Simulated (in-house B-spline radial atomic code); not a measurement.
# Tc: ionisation energy by several methods

Aim: the ionisation energy of Tc by several methods, each as the difference of two self-consistent energies (Tc and the next ion, [Kr] 4d5 5s1).

Method: non-relativistic, several functionals, spin-polarised, exact exchange averaged over the configuration; spherical all-electron atom at the radial basis limit. Code: in-house B-spline radial atomic code version 1.

### 1 What is computed

* element: technetium (Z = 43)
* charge: 0
* electrons: 43
* configuration: [Kr] 4d5 5s2
* nucleus: point

The outer shells:

[Kr] 4d5 5s2
```
[Kr] core
4d [↑ ][↑ ][↑ ][↑ ][↑ ]
5s [↑↓]
```

Where spins are not typed, each open shell is filled with up spins first.

### 2 TPSSh

Settings of the run:

```ini
Z = 43
electrons = 43.0
configuration = [Kr] 4d5 5s2
hamiltonian = nr
method = tpssh
spin_polarised = True
exact_exchange = averaged over the configuration
```

Command:

```bash
python run_scf.py task.json out
```

task.json lists these runs, among others, and the program works through them in turn.

### 3 ωB97X

Changes to the settings of step 2:

```diff
@@ -4,3 +4,3 @@
 hamiltonian = nr
-method = tpssh
+method = wb97x
 spin_polarised = True
```

### 4 HSE06

Changes to the settings of step 3:

```diff
@@ -4,3 +4,3 @@
 hamiltonian = nr
-method = wb97x
+method = hse06
 spin_polarised = True
```

### 5 PBE0

Changes to the settings of step 4:

```diff
@@ -4,3 +4,3 @@
 hamiltonian = nr
-method = hse06
+method = pbe0
 spin_polarised = True
```

### 6 B97-1

Changes to the settings of step 5:

```diff
@@ -4,3 +4,3 @@
 hamiltonian = nr
-method = pbe0
+method = b97_1
 spin_polarised = True
```

The tabulated ionisation energy is 7.11938 ± 3e-05 eV (measured; NIST Atomic Spectra Database). What does each method give, and which comes nearest?

**Answer**, as computed:

| method | rung | total energy (hartree) | ΔSCF (eV) | −ε highest (eV) | ΔSCF less tabulated (eV) |
| --- | --- | --- | --- | --- | --- |
| TPSSh | global hybrid | -4206.6947 | 6.456 | 4.250 (5s down) | -0.663 |
| PBE0 | global hybrid | -4206.5344 | 6.480 | 4.669 (5s down) | -0.640 |
| B97-1 | global hybrid | -4206.6907 | 7.232 | 4.739 (5s down) | +0.113 |
| ωB97X | range-separated hybrid | -4206.9162 | 7.323 | 6.823 (5s down) | +0.204 |
| HSE06 | range-separated hybrid | -4206.4756 | 6.497 | 4.319 (5s down) | -0.623 |

What this shows: The tabulated ionisation energy is 7.11938 ± 3e-05 eV (measured; NIST Atomic Spectra Database). B97-1 comes nearest (+0.113 eV) and TPSSh is farthest (-0.663 eV, 9.3 %). These runs lack relativity altogether, which can outweigh the gaps between the methods, so the nearest may be so by luck. These runs leave out relativity, which matters at this nuclear charge.

**Sources of the measured values.**

From NIST Atomic Spectra Database: ionisation energy of Tc 7.11938 eV.

Run times: 5 timed runs behind this needed 0.6 to 3.2 s of wall time each (median 0.83 s), on one thread (processor not recorded).
